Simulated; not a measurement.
# LiNbO3: field gradients as cell or settings change, part 2 of 4

Aim: follow the field gradients at the nuclei of LiNbO3 through further changes. The cell is a structure deposited in the COD. Its positions were relaxed in an earlier run. Planned: z stretched by -3 %, ions relaxed; z stretched by -2 %, ions relaxed; z stretched by -1 %, ions relaxed; z stretched by +1 %, ions relaxed.

DFT, PBE, plane-wave PAW, default files, scalar-relativistic, frozen cores. Earlier steps stand in the parts before.

**3. Z stretched by -2 %, ions relaxed**

The input, input.yaml:

```yaml
crystal:
  lattice:
    - [2.6059990464, 1.5045742509, 4.6896234]
    - [-2.6059990464, 1.5045742509, 4.6896234]
    - [0.0, -3.0091485019, 4.6896234]
  atoms:
    - { symbol: Li, position: [0.3564845627, 0.3564845627, 0.3564845627] }
    - { symbol: Li, position: [0.6435154373, 0.6435154373, 0.6435154373] }
    - { symbol: Nb, position: [0.1439510899, 0.1439510899, 0.1439510899] }
    - { symbol: Nb, position: [0.8560489101, 0.8560489101, 0.8560489101] }
    - { symbol: O, position: [0.5618131457, 0.9551681634, 0.216262904] }
    - { symbol: O, position: [0.216262904, 0.5618131457, 0.9551681634] }
    - { symbol: O, position: [0.9551681634, 0.216262904, 0.5618131457] }
    - { symbol: O, position: [0.4381868543, 0.0448318366, 0.783737096] }
    - { symbol: O, position: [0.783737096, 0.4381868543, 0.0448318366] }
    - { symbol: O, position: [0.0448318366, 0.783737096, 0.4381868543] }
kpoints:
  mp_grid: { grid: [7, 7, 7] }
scf:
  occupations: { method: fermi_dirac, width: 0.02 }
hamiltonian:
  xc: pbe
  pseudopotentials: { kind: paw, frozen_core: stored }
output:
  forces: true
  stress: true
  populations: true
  efg: { quadrupole_moments_barn: { Li: -0.0401, Nb: -0.32, O: -0.02558 } }
  write_density: true
  write_potential: true
  elf: true
  volumetric_format: npy
relax:
  f_tol: 0.02
  max_steps: 60
```

Run with:

```console
dft run input.yaml --threads 4 --pin off --max-ram 8192MiB --backend cpu --events-out ev --progress --plain --runs-dir out
```

The program printed:

```text
Warning: output.stress: scf.convergence.dr2_threshold = 1e-7 eV (the SCF's general default) is looser than the 1e-9 eV advised for a printed stress (1e-10 eV for each atom of the cell: 10). What an SCF threshold leaves in a stress goes as its square root, and in the free energy as the threshold itself, and one threshold admits the most on a small cell: of the crystals measured, under no hybrid functional and no lock of the moments, on runs that ended without the residual-converged pass, on stresses that held no estimate of that error, the worst erred by over 100 MPa in a component at 1e-7 eV an atom and by under 5 at 1e-10. Every solve of this run answers to scf.convergence.dr2_threshold, and the tensor of one is reported: a single SCF on the reported geometry and on this run's grids (its basis.xc_grid and basis.ecutrho_ratio typed), with scf.convergence.dr2_threshold at 1e-9 eV or tighter, prints it and tightens no other solve. Else set scf.convergence.dr2_threshold to 1e-9 eV or tighter. The threshold is an SCF's pass mark: one that does not reach it within its budget of iterations ends unconverged, or closes short of it on a stop that the run arms, and scf.convergence.dr2_threshold's page says what that costs each kind of run
Warning: RAYON_NUM_THREADS=4 ignored (pool sized by the plan → 4); use --threads N
Nb: output.efg is read without spin–orbit coupling, which moves field gradients at and beside such atoms by some per cent and up to a factor of two; PAW files take it under magnetization.noncollinear and magnetization.spin_orbit
Engine: dft, x86_64-unknown-linux-gnu
Pseudopotentials: kind: paw
Pseudopotential: Li, paw, valence charge 3, recommended cutoff 420 eV (normal), Li.paw
Pseudopotential: Nb, paw, valence charge 13, recommended cutoff 420 eV (normal), Nb.paw
Pseudopotential: O, paw, valence charge 6, recommended cutoff 420 eV (normal), O.paw
Functional definition: PBE
  parameter kappa = 0.804
  parameter beta = 0.06672455060314922
  exchange = pbe_x(kappa = kappa, mu = beta*pi^2/3)
  correlation = pbe_c(beta = beta)
Crystal: 10 atoms, lattice volume = 110.326 Å³
Basis set: ecut = 420 eV, 2151 PW (Γ), exchange–correlation on 80×80×80 points (8 copies of the dense FFT grid, shifted against one another)
Bands: 44, of which v1, the nominal top of the filled ones, is band 34 counted from 1 (33 counted from 0)
Symmetry: 6 space group operations
Space group: R-3 (ITA 148), of the structure as read, at distance tolerance 4.8e-5 Å
k-points: 60 of 343
Non-local potential: Li, projectors of the file, l = 0: 3, l = 1: 2, l = 2: 1
Non-local potential: Nb, projectors of the file, l = 0: 3, l = 1: 2, l = 2: 2, l = 3: 1
Non-local potential: O, projectors of the file, l = 0: 2, l = 1: 2, l = 2: 1
PAW form: soft (Blöchl's): semilocal exchange-correlation on the pseudo side does not see the compensation charge
PAW one-centre angular grid: Li, 110 points (default); XC on 64 Gauss nodes
PAW one-centre angular grid: Nb, 590 points (default); XC on 64 Gauss nodes
PAW one-centre angular grid: O, 110 points (default); XC on 64 Gauss nodes
Initial density: superposition of atomic densities (neutral atoms: chi_scale 0, normalization atom), corrected by the library's trained network
Initial wavefunctions: pseudopotential atomic-orbital guess
Functional: x = pbe(κ = 0.804, μ = 0.2195149727645171), c = pbe(β = 0.06672455060314922)
SCF iter   1: F=—  HF=-12929.239874 eV  |F-HF|=—  |Δ(HF+E_count)|=         —  Δρ=4.03e-3  dr2=1.09e-2  ethr=1.77e-3  ⟨swp⟩=6.5  Hψ=10636  notcnv=0  defer=1
preconditioner: auto → Resta (q_TF=auto, 2.517 Å⁻¹)  ε∞=5.4  [insulator: Δε(μ)=3.991 eV  Ē_g=11.631 eV  σ=0.020 eV  W_gap=1.00  n_scr=26 (ndim 8)  ℏωp=24.5 eV  f_vac=0.021  D(μ)=0.00/eV (n_scr^D=0)  ε∞_Penn≈5.4]
SCF iter   2: F=—  HF=-12929.240153 eV  |F-HF|=—  |Δ(HF+E_count)|=   2.78e-4  Δρ=1.88e-3  dr2=1.85e-3  ethr=1.60e-5  ⟨swp⟩=2.0  Hψ=4670  notcnv=0  defer=240
SCF iter   3: F=—  HF=-12929.240467 eV  |F-HF|=—  |Δ(HF+E_count)|=   3.14e-4  Δρ=9.68e-4  dr2=4.17e-4  ethr=2.72e-6  ⟨swp⟩=2.4  Hψ=3646  notcnv=0  defer=240
SCF iter   4: F=—  HF=-12929.240694 eV  |F-HF|=—  |Δ(HF+E_count)|=   2.27e-4  Δρ=4.34e-4  dr2=9.82e-5  ethr=6.14e-7  ⟨swp⟩=2.0  Hψ=3580  notcnv=0  defer=240
iter 5 did not close the SCF: its close was put off for the readings that it lacked (scf_convergence_deferred on its scf_iter line)
SCF iter   5: F=-12929.240741 eV  HF=-12929.240741 eV  |F-HF|=3.26e-7  |Δ(HF+E_count)|=   4.71e-5  Δρ=9.38e-5  dr2=7.30e-6  ethr=1.44e-7  ⟨swp⟩=2.5  Hψ=4011  notcnv=0  defer=240
SCF iter   6: F=-12929.240743 eV  HF=-12929.240743 eV  |F-HF|=7.64e-8  |Δ(HF+E_count)|=   2.19e-6  Δρ=9.92e-6  dr2=1.57e-7  ethr=1.07e-8  ⟨swp⟩=7.0  Hψ=17278  notcnv=0
SCF 1 converged in 6 iterations: F = -12929.240743 eV  dr2 = 1.57e-7
relax step   1: F+E_penalty+E_count = -12929.24074323 eV  Δ(F+E_penalty+E_count) = +0.000e0 eV  max|allowed force component| = 3.091e-1 eV/Å  Δτ_max = 0.0000 Å  (6 SCF iters, dr2 threshold 1.00e-5 eV, accepted)
Initial density: handed on by an earlier stage of this run
Initial wavefunctions: those handed on with the density
iter 1 solved again at ethr=4.32e-6 eV; its pass at ethr=3.10e-3 eV (dr2=2.94e-3 eV) is discarded
SCF iter   1: F=—  HF=-12929.256393 eV  |F-HF|=—  |Δ(HF+E_count)|=         —  Δρ=2.08e-3  dr2=3.18e-3  ethr=4.32e-6  ⟨swp⟩=2.0  Hψ=7855  notcnv=0  defer=240
preconditioner: auto → Resta (q_TF=auto, 2.517 Å⁻¹)  ε∞=5.5  [insulator: Δε(μ)=3.964 eV  Ē_g=11.556 eV  σ=0.020 eV  W_gap=1.00  n_scr=26 (ndim 8)  ℏωp=24.5 eV  f_vac=0.021  D(μ)=0.00/eV (n_scr^D=0)  ε∞_Penn≈5.5]
SCF iter   2: F=—  HF=-12929.255766 eV  |F-HF|=—  |Δ(HF+E_count)|=   6.27e-4  Δρ=8.89e-4  dr2=8.94e-4  ethr=4.32e-6  ⟨swp⟩=2.0  Hψ=3480  notcnv=0  defer=240
SCF iter   3: F=—  HF=-12929.255657 eV  |F-HF|=—  |Δ(HF+E_count)|=   1.09e-4  Δρ=4.71e-4  dr2=2.03e-4  ethr=1.31e-6  ⟨swp⟩=2.0  Hψ=3200  notcnv=0  defer=240
SCF iter   4: F=—  HF=-12929.255621 eV  |F-HF|=—  |Δ(HF+E_count)|=   3.64e-5  Δρ=1.09e-4  dr2=9.61e-6  ethr=2.99e-7  ⟨swp⟩=2.0  Hψ=3840  notcnv=0  defer=240
SCF iter   5: F=-12929.255621 eV  HF=-12929.255621 eV  |F-HF|=1.25e-7  |Δ(HF+E_count)|=   6.14e-7  Δρ=1.58e-5  dr2=4.00e-7  ethr=8.78e-9  ⟨swp⟩=9.0  Hψ=16658  notcnv=0
SCF 2 converged in 5 iterations: F = -12929.255621 eV  dr2 = 4.00e-7
relax step   2: F+E_penalty+E_count = -12929.25562126 eV  Δ(F+E_penalty+E_count) = -1.488e-2 eV  max|allowed force component| = 4.030e-2 eV/Å  Δτ_max = 0.0179 Å  (5 SCF iters, dr2 threshold 5.97e-6 eV, accepted)
SCF iter   1: F=—  HF=-12929.256630 eV  |F-HF|=—  |Δ(HF+E_count)|=         —  Δρ=4.69e-4  dr2=1.22e-4  ethr=4.96e-6  ⟨swp⟩=2.0  Hψ=5221  notcnv=0  defer=240
preconditioner: auto → Resta (q_TF=auto, 2.517 Å⁻¹)  ε∞=5.5  [insulator: Δε(μ)=3.966 eV  Ē_g=11.558 eV  σ=0.020 eV  W_gap=1.00  n_scr=26 (ndim 8)  ℏωp=24.5 eV  f_vac=0.021  D(μ)=0.00/eV (n_scr^D=0)  ε∞_Penn≈5.5]
SCF iter   2: F=—  HF=-12929.256639 eV  |F-HF|=—  |Δ(HF+E_count)|=   8.70e-6  Δρ=2.66e-4  dr2=4.48e-5  ethr=1.80e-7  ⟨swp⟩=1.0  Hψ=3120  notcnv=0  defer=240
SCF iter   3: F=—  HF=-12929.256646 eV  |F-HF|=—  |Δ(HF+E_count)|=   6.82e-6  Δρ=1.34e-4  dr2=2.01e-5  ethr=6.59e-8  ⟨swp⟩=2.0  Hψ=3480  notcnv=0  defer=240
SCF iter   4: F=—  HF=-12929.256642 eV  |F-HF|=—  |Δ(HF+E_count)|=   3.75e-6  Δρ=2.79e-5  dr2=4.75e-7  ethr=2.96e-8  ⟨swp⟩=2.0  Hψ=3298  notcnv=0  defer=240
SCF iter   5: F=-12929.256642 eV  HF=-12929.256642 eV  |F-HF|=1.51e-8  |Δ(HF+E_count)|=   1.63e-7  Δρ=7.21e-6  dr2=6.37e-8  ethr=1.47e-10  ⟨swp⟩=8.0  Hψ=15282  notcnv=0
SCF 3 converged in 5 iterations: F = -12929.256642 eV  dr2 = 6.37e-8
relax step   3: F+E_penalty+E_count = -12929.25664213 eV  Δ(F+E_penalty+E_count) = -1.021e-3 eV  max|allowed force component| = 3.341e-2 eV/Å  Δτ_max = 0.0058 Å  (5 SCF iters, accepted)
SCF iter   1: F=—  HF=-12929.256796 eV  |F-HF|=—  |Δ(HF+E_count)|=         —  Δρ=4.05e-4  dr2=8.62e-5  ethr=1.58e-7  ⟨swp⟩=3.0  Hψ=6847  notcnv=0  defer=240
preconditioner: auto → Resta (q_TF=auto, 2.517 Å⁻¹)  ε∞=5.5  [insulator: Δε(μ)=3.966 eV  Ē_g=11.557 eV  σ=0.020 eV  W_gap=1.00  n_scr=26 (ndim 8)  ℏωp=24.5 eV  f_vac=0.021  D(μ)=0.00/eV (n_scr^D=0)  ε∞_Penn≈5.5]
SCF iter   2: F=—  HF=-12929.256782 eV  |F-HF|=—  |Δ(HF+E_count)|=   1.42e-5  Δρ=1.97e-4  dr2=1.78e-5  ethr=1.27e-7  ⟨swp⟩=1.0  Hψ=3148  notcnv=0  defer=240
SCF iter   3: F=—  HF=-12929.256781 eV  |F-HF|=—  |Δ(HF+E_count)|=   5.60e-7  Δρ=8.24e-5  dr2=5.99e-6  ethr=2.62e-8  ⟨swp⟩=2.0  Hψ=3647  notcnv=0  defer=240
SCF iter   4: F=—  HF=-12929.256780 eV  |F-HF|=—  |Δ(HF+E_count)|=   8.38e-7  Δρ=1.92e-5  dr2=3.92e-7  ethr=8.81e-9  ⟨swp⟩=2.0  Hψ=3375  notcnv=0  defer=240
SCF iter   5: F=-12929.256780 eV  HF=-12929.256780 eV  |F-HF|=4.73e-9  |Δ(HF+E_count)|=   7.09e-8  Δρ=3.46e-6  dr2=2.38e-8  ethr=1.47e-10  ⟨swp⟩=8.0  Hψ=15198  notcnv=0
SCF 4 converged in 5 iterations: F = -12929.256780 eV  dr2 = 2.38e-8
relax step   4: F+E_penalty+E_count = -12929.25678037 eV  Δ(F+E_penalty+E_count) = -1.382e-4 eV  max|allowed force component| = 1.232e-2 eV/Å  Δτ_max = 0.0030 Å  (5 SCF iters, accepted)
NSCF: frozen V_eff on 60 k-points
the band table was solved once a step of the walk had ended and its energy, with any forces and stress, was formed, with the checks that follow a solve (12475 applications of the Hamiltonian). They found nothing against the state; the energy, forces and stress were not computed again (output.eigenvalues in the input reference)
SCF converged after 5 iterations
Free energy (F): -12929.256780 eV
Harris-Foulkes:  -12929.256780 eV  (|F-HF|=4.73e-9)
Internal energy: -12929.256780 eV  (E = F + TS)
E sigma→0 (E₀):  -12929.256780 eV
Fermi energy:    8.581489 eV
--- Per-component energies (eV) ---
  E_band       = -557.139550
  E_kinetic    = 1886.933162
  E_local      = -4632.761700  (includes V_loc(G=0)·N_el)
  E_nonlocal   = 450.747692
  E_hartree    = 1605.384915
  E_xc         = -818.322449
  E_vxc        = -1022.102610  (∫ρ·V_xc dr)
  E_paw        = -7133.857363  (= ΣΔE_a)
  E_vpaw       = -450.742471  (= ΣTr[D̂ρ^β])
  E_aug_tail   = 0.014737  (compensation charges beyond the density's cutoff)
  E_ewald      = -4287.395774
  E_smearing   = -0.000000  (= −TS)
  E_closure    = -0.000000  (closes the sum)
  Σ components = -12929.256780   (vs F -12929.256780, Δ=0.00e0)
--- Forces (eV/Å), atoms counted from 1 ---
  atom   1  Li     0.00000000    -0.00000000     0.01231674
  atom   2  Li    -0.00000000     0.00000000    -0.01231674
  atom   3  Nb     0.00000000    -0.00000000     0.00548478
  atom   4  Nb    -0.00000000     0.00000000    -0.00548478
  atom   5  O      0.00569928    -0.00984937    -0.00051633
  atom   6  O      0.00568016     0.00986040    -0.00051633
  atom   7  O     -0.01137944    -0.00001103    -0.00051633
  atom   8  O     -0.00569928     0.00984937     0.00051633
  atom   9  O     -0.00568016    -0.00986040     0.00051633
  atom  10  O      0.01137944     0.00001103     0.00051633
  max |Σ_I F_I| component: 1.73e-18 eV/Å
--- Stress (GPa, compression-positive) ---
        2.715379       0.000001       0.000000
       -0.000001       2.715379      -0.000000
        0.000000      -0.000000       3.807864
  P = ⅓ Tr σ = 3.0795 GPa (30.795 kbar)
--- PAW observables at the nuclei: V_zz in 10²¹ V/m², potentials from the cell's mean, atoms counted from 1 ---
  atom   1  Li V_zz =    +0.058975   η = 0.0000   by run symmetry: allowed   C_q = -0.0572 MHz
            electrostatic potential = -171.625552 V   contact ρ = none
  atom   2  Li V_zz =    +0.058975   η = 0.0000   by run symmetry: allowed   C_q = -0.0572 MHz
            electrostatic potential = -171.625552 V   contact ρ = none
  atom   3  Nb V_zz =    +8.209177   η = 0.0000   by run symmetry: allowed   C_q = -63.5190 MHz
            electrostatic potential = -6132.671148 V   contact ρ = none
  atom   4  Nb V_zz =    +8.209177   η = 0.0000   by run symmetry: allowed   C_q = -63.5190 MHz
            electrostatic potential = -6132.671148 V   contact ρ = none
  atom   5  O  V_zz =    +1.870359   η = 0.7797   by run symmetry: allowed   C_q = -1.1569 MHz
            electrostatic potential = -623.597559 V   contact ρ = none
  atom   6  O  V_zz =    +1.870359   η = 0.7797   by run symmetry: allowed   C_q = -1.1569 MHz
            electrostatic potential = -623.597559 V   contact ρ = none
  atom   7  O  V_zz =    +1.870359   η = 0.7797   by run symmetry: allowed   C_q = -1.1569 MHz
            electrostatic potential = -623.597559 V   contact ρ = none
  atom   8  O  V_zz =    +1.870359   η = 0.7797   by run symmetry: allowed   C_q = -1.1569 MHz
            electrostatic potential = -623.597559 V   contact ρ = none
  atom   9  O  V_zz =    +1.870359   η = 0.7797   by run symmetry: allowed   C_q = -1.1569 MHz
            electrostatic potential = -623.597559 V   contact ρ = none
  atom  10  O  V_zz =    +1.870359   η = 0.7797   by run symmetry: allowed   C_q = -1.1569 MHz
            electrostatic potential = -623.597559 V   contact ρ = none
--- Band table (eV; the first three rows and the last of 60) ---
  k-point 0: bands = ["-47.3671", "-47.2840", "-35.8329", "-35.8229", "-23.8563", "-23.8563", "-23.5559", "-23.3969", "-23.3969", "-23.3945", "-10.2454", "-9.2700", "-9.2700", "-8.7568", "-8.7568", "-8.7434", "2.4743", "3.2831", "3.2831", "3.2862", "3.2862", "3.7069", "3.7863", "3.7863", "4.7193", "5.0001", "5.0001", "5.3826", "6.0756", "6.0756", "6.1299", "6.3010", "6.4011", "6.4011", "10.9764", "11.3166", "11.4582", "11.4582", "11.7068", "11.7068", "13.8441", "14.8129", "14.8129", "15.2643"]
  k-point 1: bands = ["-47.3635", "-47.2877", "-35.8325", "-35.8233", "-23.8652", "-23.8452", "-23.5440", "-23.4470", "-23.3911", "-23.3656", "-10.1755", "-9.3167", "-9.2796", "-8.8374", "-8.7777", "-8.6488", "2.5477", "2.9079", "3.0122", "3.2390", "3.5489", "3.7820", "3.8046", "4.0493", "4.4315", "5.0292", "5.3509", "5.6018", "5.8258", "5.9262", "6.2358", "6.3068", "6.3284", "6.4384", "10.9301", "11.1403", "11.4650", "11.6067", "11.6872", "11.7350", "14.0871", "14.6995", "14.7754", "15.2704"]
  k-point 2: bands = ["-47.3538", "-47.2975", "-35.8313", "-35.8245", "-23.8837", "-23.8157", "-23.5186", "-23.5061", "-23.3831", "-23.3533", "-9.9899", "-9.4203", "-9.2984", "-8.9333", "-8.8219", "-8.5574", "2.5713", "2.7112", "2.8242", "3.0647", "3.3301", "3.9128", "4.2361", "4.2825", "4.3202", "4.9182", "5.4825", "5.6694", "5.8833", "6.0130", "6.1117", "6.2634", "6.3541", "6.4469", "10.7926", "10.8768", "11.4346", "11.5610", "11.7976", "11.9280", "14.1894", "14.6133", "14.9995", "15.3106"]
  k-point 59: bands = ["-47.3631", "-47.2881", "-35.8325", "-35.8234", "-23.8673", "-23.8473", "-23.5573", "-23.4418", "-23.3889", "-23.3586", "-9.9411", "-9.2809", "-9.2592", "-9.0707", "-8.7997", "-8.7046", "2.7129", "2.8703", "3.2811", "3.3365", "3.6016", "3.7334", "3.9717", "4.0895", "4.5853", "4.7084", "4.8363", "5.1461", "5.8559", "5.8946", "6.1276", "6.2108", "6.4149", "6.4443", "10.9152", "11.3572", "11.4652", "11.5136", "11.7631", "11.8571", "14.7635", "14.7967", "14.9427", "15.1603"]
--- Relaxed structure (4 steps of the walk, 4 accepted, 0 SCFs on fresh bases) ---
  F+E_penalty+E_count = -12929.25678037 eV   max|allowed force component| = 1.232e-2 eV/Å
  atoms:
    - { symbol: Li, position: [0.3569689383133426, 0.3569689383133426, 0.35696893831334253] }
    - { symbol: Li, position: [0.6430310616866576, 0.6430310616866576, 0.6430310616866575] }
    - { symbol: Nb, position: [0.14337162724601393, 0.14337162724601393, 0.14337162724601396] }
    - { symbol: Nb, position: [0.8566283727539858, 0.8566283727539858, 0.8566283727539858] }
    - { symbol: O, position: [0.5622741217854477, 0.9557939279014853, 0.21821364965520795] }
    - { symbol: O, position: [0.21821364965520806, 0.5622741217854476, 0.9557939279014853] }
    - { symbol: O, position: [0.9557939279014853, 0.218213649655208, 0.5622741217854474] }
    - { symbol: O, position: [0.43772587821455244, 0.04420607209851479, 0.781786350344792] }
    - { symbol: O, position: [0.781786350344792, 0.4377258782145525, 0.04420607209851468] }
    - { symbol: O, position: [0.044206072098514626, 0.7817863503447919, 0.43772587821455233] }
--- Löwdin populations: 10 sites ---
  site symbol       q [e]
     0     Li      2.2683
     1     Li      2.2683
     2     Nb     11.5107
     3     Nb     11.5107
     4      O      6.6770
     5      O      6.6770
     6      O      6.6770
     7      O      6.6770
     8      O      6.6770
     9      O      6.6770
  spilling = 0.005591 (of n_electrons = 68.000000)
```

It took 5 s on 4 threads of AMD EPYC 9R45 (Zen 5), shared host; peak memory 0.66 GiB.

The steps of the relaxation:

```csv
step,energy change (eV),largest force component (eV/Å)
1,0.0000,0.309
2,-0.0149,0.040
3,-0.0159,0.033
4,-0.0160,0.012
```

Atom 10 and its like (O) moved farthest, 0.015 Å; the mean move was 0.012 Å.

At the end: gap on the mesh 3.97 eV, largest force 0.012 eV/Å, pressure 3.1 GPa.

Beside the values of step 2 (V_zz in 10²¹ V/m²):

```csv
site,atoms,"V_zz, step 2","V_zz, step 3","η, step 2","η, step 3"
Li,"1, 2",0.069,0.059,0.00,0.00
Nb,"3, 4",8.50,8.21,0.00,0.00
O,"5, 6, 7, …",1.84,1.87,0.80,0.78
```

The sizes of the gradients above 0.15 moved by 3 % at Nb (8.50 to 8.21). With rigid cores the core electrons don't respond to the crystal's field.

Axes a, b and c in the maps are those of this run's conventional cell (a, b, c = 5.212, 5.212, 14.069 Å).

Density in a lattice plane of the grid's cell (edges 5.21 and 14.07 Å, at 0.000 of the third edge), which holds Li and Nb and O.

Ten even steps from ' ' (0.01 e/Å³) to '@' (8.18 e/Å³):
```
          ::..  
==..      ++==..
++--          --
..  ....        
    **++        
                
@@              
        ..**..  
        ..++..  
                
    ..++..      
    ..**..      
@@              
                
          ++**  
..        ....  
++--          --
==..==++      ..
    ..::        
                
```
Columns run along the first of these edges and rows up along the second, over one cell in 8 and 20 even steps from the bottom left corner. Atoms in the plane (fractional): Li at (1.00, 0.64), Li at (1.00, 0.36), Nb at (1.00, 0.86), Nb at (0.00, 0.14), O at (0.36, 0.42), O at (0.29, 0.75), O at (0.64, 0.58), O at (0.71, 0.25).

ELF in the same plane.

Values, 12 rows by 6 columns:
```
0.59 0.09 0.04 0.70 0.53 0.48
0.52 0.38 0.38 0.07 0.38 0.32
0.06 0.80 0.54 0.58 0.04 0.07
0.92 0.04 0.23 0.06 0.22 0.01
0.00 0.02 0.05 0.80 0.50 0.59
0.00 0.05 0.38 0.13 0.38 0.05
0.00 0.59 0.50 0.80 0.05 0.02
0.92 0.01 0.22 0.06 0.23 0.04
0.06 0.07 0.04 0.58 0.54 0.80
0.52 0.32 0.38 0.07 0.38 0.38
0.59 0.48 0.53 0.70 0.04 0.09
0.02 0.04 0.20 0.03 0.20 0.04
```
Columns run along the first of these edges and rows up along the second, over one cell in 6 and 12 even steps from the bottom left corner. Atoms in the plane (fractional): Li at (1.00, 0.64), Li at (1.00, 0.36), Nb at (1.00, 0.86), Nb at (0.00, 0.14), O at (0.36, 0.42), O at (0.29, 0.75), O at (0.64, 0.58), O at (0.71, 0.25).

Both are smooth fields of the valence electrons: close to the nuclei they are not physical.

The highest ELF values outside the cores: 0.86 in the shell around O, 0.6 Å from O; 0.83 beside O, off the lines to its neighbours, 0.6 Å from O.

[end of part 2 of 4]
